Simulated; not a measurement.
# CH8OSi3: single points with varied inputs

How do the results and run time of CH8OSi3 respond when the settings are drawn wide?

The runs use an electronic-structure code, Gaussian basis; the settings change from run to run.

### 1 The geometry

The structure was relaxed beforehand with PBE0-D4 in a triple-zeta def2 set.

SMILES `C1O[SiH2][SiH2][SiH2]1`, 13 atoms, charge 0, spin multiplicity 1.

Atoms are counted from 1 here; the program's logs count them from 0.

Bond lengths: C1–O2 1.422 Å, C1–Si5 1.917 Å, C1–H6 1.098 Å, C1–H7 1.093 Å, O2–Si3 1.660 Å, Si3–Si4 2.351 Å, Si3–H8 1.492 Å, Si3–H9 1.483 Å, Si4–Si5 2.342 Å, Si4–H10 1.486 Å, Si4–H11 1.487 Å, Si5–H12 1.488 Å, Si5–H13 1.488 Å. Angles: O2–C1–Si5 110.7°, O2–C1–H6 110.8°, O2–C1–H7 107.5°, Si5–C1–H6 110.0°, Si5–C1–H7 111.0°, H6–C1–H7 106.8°, C1–O2–Si3 120.5°, O2–Si3–Si4 101.8°, O2–Si3–H8 110.7°, O2–Si3–H9 106.5°, Si4–Si3–H8 111.1°, Si4–Si3–H9 117.2°, H8–Si3–H9 109.2°, Si3–Si4–Si5 89.1°, Si3–Si4–H10 114.7°, Si3–Si4–H11 114.1°, Si5–Si4–H10 113.9°, Si5–Si4–H11 113.8° and more.

Coordinates:

```
C    -0.73028    1.32551   -0.43289
O    -0.50356    0.40207   -1.49056
Si   -0.39027   -1.22481   -1.17970
Si    0.78978   -1.24378    0.85322
Si    0.55757    1.08401    0.96700
H    -1.74643    1.21545   -0.03061
H    -0.66490    2.33143   -0.85574
H    -1.74629   -1.82689   -1.02054
H     0.27732   -1.83283   -2.35603
H     2.19925   -1.70264    0.74993
H     0.09763   -1.96908    1.95120
H     1.82783    1.77031    0.60610
H     0.05265    1.63656    2.25351
```

### 2 revPBE0/aug-cc-pVTZ

Options: charge +1, multiplicity 2, restricted open-shell orbitals.

Input file in.yaml:

```yaml
crystal:
  periodic: [false, false, false]
  atoms:
    - {symbol: C, position_ang: [-0.730276, 1.325509, -0.432890]}
    - {symbol: O, position_ang: [-0.503560, 0.402071, -1.490556]}
    - {symbol: Si, position_ang: [-0.390272, -1.224810, -1.179697]}
    - {symbol: Si, position_ang: [0.789780, -1.243782, 0.853220]}
    - {symbol: Si, position_ang: [0.557574, 1.084007, 0.967001]}
    - {symbol: H, position_ang: [-1.746431, 1.215450, -0.030611]}
    - {symbol: H, position_ang: [-0.664896, 2.331433, -0.855739]}
    - {symbol: H, position_ang: [-1.746292, -1.826890, -1.020537]}
    - {symbol: H, position_ang: [0.277317, -1.832832, -2.356027]}
    - {symbol: H, position_ang: [2.199246, -1.702643, 0.749932]}
    - {symbol: H, position_ang: [0.097628, -1.969078, 1.951200]}
    - {symbol: H, position_ang: [1.827833, 1.770310, 0.606096]}
    - {symbol: H, position_ang: [0.052648, 1.636556, 2.253510]}
basis:
  gaussian: {orbitals: aug-cc-pVTZ}
total_charge: 1
magnetization: {spin_polarized: false, initial_magnetization: 1}
hamiltonian: {xc: {name: revPBE0}}
output: {forces: true}
```

On the command line:

```bash
$ dft run in.yaml --threads 4 --pin off --events-out ev --progress --plain --max-ram 10444MiB
```

Output, cut to the lines that bear on the results:

```text
Functional definition: revPBE0
  name "revPBE0"
  cite "Zhang & Yang, Phys. Rev. Lett. 80, 890 (1998) doi:10.1103/PhysRevLett.80.890"
  cite "Adamo & Barone, J. Chem. Phys. 110, 6158 (1999) doi:10.1063/1.478522"
  cite "Perdew, Burke & Ernzerhof, Phys. Rev. Lett. 77, 3865 (1996) doi:10.1103/PhysRevLett.77.3865"
[...]
1990 factors; their error is unknown
[...]
mean field -26835.01902207 eV, -986.1687596317 hartree, gradient 4.7e-5 eV, S^2 0.750000; 4 other end points of the search recorded, 0 dependent functions left out
[...]
reference -26835.01907944 eV, -986.1687617403 hartree; 32, 31 occupied and 394, 395 virtual orbitals, 1990 factors
Total energy: -26835.01907944 eV, -986.1687617403 hartree
Atom 0 at    -0.730276     1.325509    -0.432890 Å, force    -0.959760    -0.391337    -1.239485 eV/Å
Atom 1 at    -0.503560     0.402071    -1.490556 Å, force     0.311701     0.633630     0.993139 eV/Å
Atom 2 at    -0.390272    -1.224810    -1.179697 Å, force    -0.837719    -0.329263    -1.910572 eV/Å
Atom 3 at     0.789780    -1.243782     0.853220 Å, force     0.693889    -1.068879     1.110060 eV/Å
Atom 4 at     0.557574     1.084007     0.967001 Å, force     0.178824     1.641708     0.283465 eV/Å
Atom 5 at    -1.746431     1.215450    -0.030611 Å, force     0.105205    -0.149985     0.180870 eV/Å
Atom 6 at    -0.664896     2.331433    -0.855739 Å, force     0.304938     0.088378     0.101392 eV/Å
Atom 7 at    -1.746292    -1.826890    -1.020537 Å, force     0.041979     0.001209     0.471046 eV/Å
Atom 8 at     0.277317    -1.832832    -2.356027 Å, force     0.186303    -0.018699     0.184036 eV/Å
Atom 9 at     2.199246    -1.702643     0.749932 Å, force    -0.032493     0.032247    -0.091242 eV/Å
Atom 10 at     0.097628    -1.969078     1.951200 Å, force    -0.078464    -0.001312    -0.105832 eV/Å
Atom 11 at     1.827833     1.770310     0.606096 Å, force     0.082791    -0.235687     0.009201 eV/Å
Atom 12 at     0.052648     1.636556     2.253510 Å, force     0.002807    -0.202011     0.013923 eV/Å
Dipole moment:    -0.024536    -0.102266     0.297116 e Å
```

It took 32 s on 4 threads of Intel Xeon Platinum 8375C at 2.90GHz, shared host; peak memory 3.2 GiB.

Largest force 2.112 eV/Å.

### 3 revPBE/6-31G*

Options: a grid of angular degree 47, high accuracy, the search for lower states set to full.

in.yaml, as its differences from that of step 2:

```diff
@@ -17,6 +17,5 @@
 basis:
-  gaussian: {orbitals: aug-cc-pVTZ}
-total_charge: 1
-magnetization: {spin_polarized: false, initial_magnetization: 1}
-hamiltonian: {xc: {name: revPBE0}}
-output: {forces: true}
+  gaussian: {orbitals: "6-31G*", final_grid: {core_spheres: 20, valence_spheres: 16, degree: 47}}
+hamiltonian: {xc: {name: revPBE}}
+accuracy: high
+scf: {lower_state_search: full}
```

The command is unchanged.

Output:

```text
Functional definition: revPBE
  name "revPBE"
  cite "Zhang & Yang, Phys. Rev. Lett. 80, 890 (1998) doi:10.1103/PhysRevLett.80.890"
  cite "Perdew, Burke & Ernzerhof, Phys. Rev. Lett. 77, 3865 (1996) doi:10.1103/PhysRevLett.77.3865"
  parameter kappa = 1.245
  parameter beta = 0.06672455060314922
  exchange = pbe_x(kappa = kappa, mu = beta*pi^2/3)
  correlation = pbe_c(beta = beta)
2412 factors; integrals over basis functions are off by at most 3.7e-9 eV
mean field evaluation 1: about -26834.5456 eV, gradient 5.0e1 eV
mean field evaluation 2: about -26834.5189 eV, gradient 5.0e1 eV
mean field evaluation 4: about -26839.3277 eV, gradient 1.8e1 eV
mean field evaluation 8: about -26840.1050 eV, gradient 5.9e-1 eV
mean field evaluation 16: about -26840.1052 eV, gradient 4.3e-5 eV
mean field -26840.10523639 eV, -986.3556745606 hartree, gradient 4.4e-8 eV, S^2 0.000000; 0 other end points of the search recorded, 0 dependent functions left out
reference -26840.10524199 eV, -986.3556747663 hartree; 32, 32 occupied and 71, 71 virtual orbitals, 2412 factors
Total energy: -26840.10524199 eV, -986.3556747663 hartree
```

Wall time 2.8 s (4 threads of Intel Xeon Platinum 8375C at 2.90GHz, shared host).

### 4 CAM-B3LYP/6-31++G**

Set apart from the defaults: atoms shaken by 0.15 Å.

Input file in.yaml:

```yaml
crystal:
  periodic: [false, false, false]
  atoms:
    - {symbol: C, position_ang: [-0.858570, 1.389789, -0.331181]}
    - {symbol: O, position_ang: [-0.374190, 0.636805, -1.412062]}
    - {symbol: Si, position_ang: [-0.151977, -1.133831, -1.349074]}
    - {symbol: Si, position_ang: [0.639383, -1.366176, 0.668435]}
    - {symbol: Si, position_ang: [0.818381, 0.919273, 0.984155]}
    - {symbol: H, position_ang: [-1.670414, 1.336999, 0.056980]}
    - {symbol: H, position_ang: [-0.645051, 2.312934, -0.713909]}
    - {symbol: H, position_ang: [-1.582103, -1.702631, -0.986769]}
    - {symbol: H, position_ang: [0.236645, -1.679804, -2.540630]}
    - {symbol: H, position_ang: [2.311823, -1.583188, 0.803505]}
    - {symbol: H, position_ang: [0.154025, -1.717942, 1.946215]}
    - {symbol: H, position_ang: [1.650106, 1.924526, 0.613127]}
    - {symbol: H, position_ang: [0.196344, 1.707183, 2.256234]}
basis:
  gaussian: {orbitals: "6-31++G**"}
hamiltonian: {xc: {name: CAM-B3LYP}}
```

Same command.

Output, cut to the lines that bear on the results:

```text
Functional definition: CAM-B3LYP
  name "CAM-B3LYP"
  cite "Yanai, Tew & Handy, Chem. Phys. Lett. 393, 51 (2004) doi:10.1016/j.cplett.2004.06.011"
  cite "Iikura, Tsuneda, Yanai & Hirao, J. Chem. Phys. 115, 3540 (2001) doi:10.1063/1.1383587"
  cite "Becke, Phys. Rev. A 38, 3098 (1988) doi:10.1103/PhysRevA.38.3098"
  cite "Lee, Yang & Parr, Phys. Rev. B 37, 785 (1988) doi:10.1103/PhysRevB.37.785"
  cite "Vosko, Wilk & Nusair, Can. J. Phys. 58, 1200 (1980) doi:10.1139/p80-159"
[...]
  # Exact exchange under (alpha + beta erf(omega r))/r, Becke's under what is left of 1/r.
[...]
1558 factors; their error is unknown
479 factors; integrals over basis functions are off by at most 2.2e-5 eV
[...]
mean field -26841.26515230 eV, -986.3983006842 hartree, gradient 2.0e-5 eV, S^2 0.000000; 0 other end points of the search recorded, 0 dependent functions left out
reference -26841.26535177 eV, -986.3983080146 hartree; 32, 32 occupied and 123, 123 virtual orbitals, 1558 factors
Total energy: -26841.26535177 eV, -986.3983080146 hartree
```

Wall time 2.5 s (4 threads of Intel Xeon Platinum 8375C at 2.90GHz, shared host).

### 5 B97/cc-pVTZ-DK

Options: atoms shaken by 0.03 Å, the search for lower states set to off.

Input file in.yaml:

```yaml
crystal:
  periodic: [false, false, false]
  atoms:
    - {symbol: C, position_ang: [-0.693967, 1.319250, -0.413707]}
    - {symbol: O, position_ang: [-0.469666, 0.371027, -1.484391]}
    - {symbol: Si, position_ang: [-0.419391, -1.243136, -1.170680]}
    - {symbol: Si, position_ang: [0.774720, -1.273373, 0.829442]}
    - {symbol: Si, position_ang: [0.607279, 1.096422, 0.945577]}
    - {symbol: H, position_ang: [-1.713082, 1.202070, -0.059016]}
    - {symbol: H, position_ang: [-0.678918, 2.319188, -0.862673]}
    - {symbol: H, position_ang: [-1.748559, -1.864680, -1.005505]}
    - {symbol: H, position_ang: [0.321152, -1.802520, -2.323897]}
    - {symbol: H, position_ang: [2.167958, -1.699103, 0.776282]}
    - {symbol: H, position_ang: [0.115820, -1.983774, 1.976599]}
    - {symbol: H, position_ang: [1.811769, 1.751077, 0.588827]}
    - {symbol: H, position_ang: [0.016760, 1.625966, 2.247417]}
basis:
  gaussian: {orbitals: cc-pVTZ-DK}
hamiltonian: {xc: {name: B97}}
scf: {lower_state_search: off}
output: {forces: true}
```

Launched as before.

Output, cut to the lines that bear on the results:

```text
Functional definition: B97
  name "B97"
  cite "Becke, J. Chem. Phys. 107, 8554 (1997) doi:10.1063/1.475007"
[...]
      + integral(e_c_pw_opposite_spin*poly(b97_u_opposite, cos0, cos1, cos2))
[...]
1667 factors; their error is unknown
[...]
mean field -26896.83757939 eV, -988.4405497112 hartree, gradient 5.0e-6 eV, S^2 0.000000; 0 other end points of the search recorded, 0 dependent functions left out
[...]
reference -26896.83761171 eV, -988.4405508989 hartree; 32, 32 occupied and 242, 242 virtual orbitals, 1667 factors
Total energy: -26896.83761171 eV, -988.4405508989 hartree
Relativity: scalar
Atom 0 at    -0.693967     1.319250    -0.413707 Å, force    -0.224174     0.160068    -0.906383 eV/Å
Atom 1 at    -0.469666     0.371027    -1.484391 Å, force    -0.148766     0.945404    -0.050552 eV/Å
[...]
Atom 5 at    -1.713082     1.202070    -0.059016 Å, force    -0.309223    -0.086415     0.411703 eV/Å
Atom 6 at    -0.678918     2.319188    -0.862673 Å, force     0.183316    -0.057887    -0.030936 eV/Å
Atom 7 at    -1.748559    -1.864680    -1.005505 Å, force    -0.293183    -0.071452    -0.073188 eV/Å
Atom 8 at     0.321152    -1.802520    -2.323897 Å, force    -0.114937    -0.198654    -0.093768 eV/Å
Atom 9 at     2.167958    -1.699103     0.776282 Å, force     0.535462    -0.234376    -0.130872 eV/Å
Atom 10 at     0.115820    -1.983774     1.976599 Å, force     0.047694     0.134866    -0.151767 eV/Å
Atom 11 at     1.811769     1.751077     0.588827 Å, force     1.240654     0.725659    -0.286791 eV/Å
Atom 12 at     0.016760     1.625966     2.247417 Å, force     0.377609    -0.103676    -0.425030 eV/Å
Dipole moment:    -0.071174     0.071523     0.121399 e Å
Checks for a lower state left out: stability, starts, cluster_reference, orbital_swaps, neighbouring_geometries, increment
```

Run time: 6.5 s. Hardware: 4 threads of Intel Xeon Platinum 8375C at 2.90GHz, shared host; peak memory 0.97 GiB.

Largest force 2.071 eV/Å, dipole 0.76 D.

[end of part 1 of 2]
